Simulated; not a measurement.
# Mg in [Ne] 3s2: an all-electron calculation

Aim: the levels, the sizes of the orbitals and the parts of the energy of neutral magnesium.

The numbers are computed with a radial shooting solver on a logarithmic mesh, Libxc functionals (scalar-relativistic Kohn-Sham, Wu-Cohen GGA, spin-polarised, spherical densities, finite nucleus), except any that are marked as measured or tabulated.

## (1) The system

* element: magnesium (Z = 12)
* charge: 0
* electrons: 12
* configuration: [Ne] 3s2
* nuclear rms radius: 3.057 fm

The outer shells:

Mg
```
[Ne] core
3s [↑↓]
```

## (2) The calculation

Input:

```text
Z 12
configuration [Ne] 3s2 3p0 4s0
relativity scalar-relativistic
functional wc,pbe
spin polarised
nucleus finite rms 3.057 fm
c 137.035999084
```

Launch:

```console
> python run_ks.py task.json out
```

All runs below come from this command, one after another.

Q: Predict the outcome of this run.

As calculated:

| quantity | value |
| --- | --- |
| total energy | -200.08314 hartree |
| exchange-correlation share of it | 8.06 % |
| −T/E | 1.0011 |
| highest occupied level | 3s, -4.681 eV |
| most extended occupied level | 3s up, <r> = 3.15 bohr |
| radius at density 0.001 e/bohr³ | 4.52 bohr |
| maxima of the radial density | 3 |
| ionisation energy, NIST | 7.646 (exp.) eV |

**Reading.** 3 principal shells are occupied and 3 maxima appear in the radial density. Minus the highest eigenvalue, 4.681 eV, is 61 % of the tabulated ionisation energy (7.646 eV); the potential of a semilocal functional falls off too fast, so its top eigenvalue is too shallow. 

**Sources of the measured values.**

NIST reports: ionisation energy of Mg 7.64624 eV.

Cost: the run behind this took 0.15 s of wall time on one thread (processor not recorded).
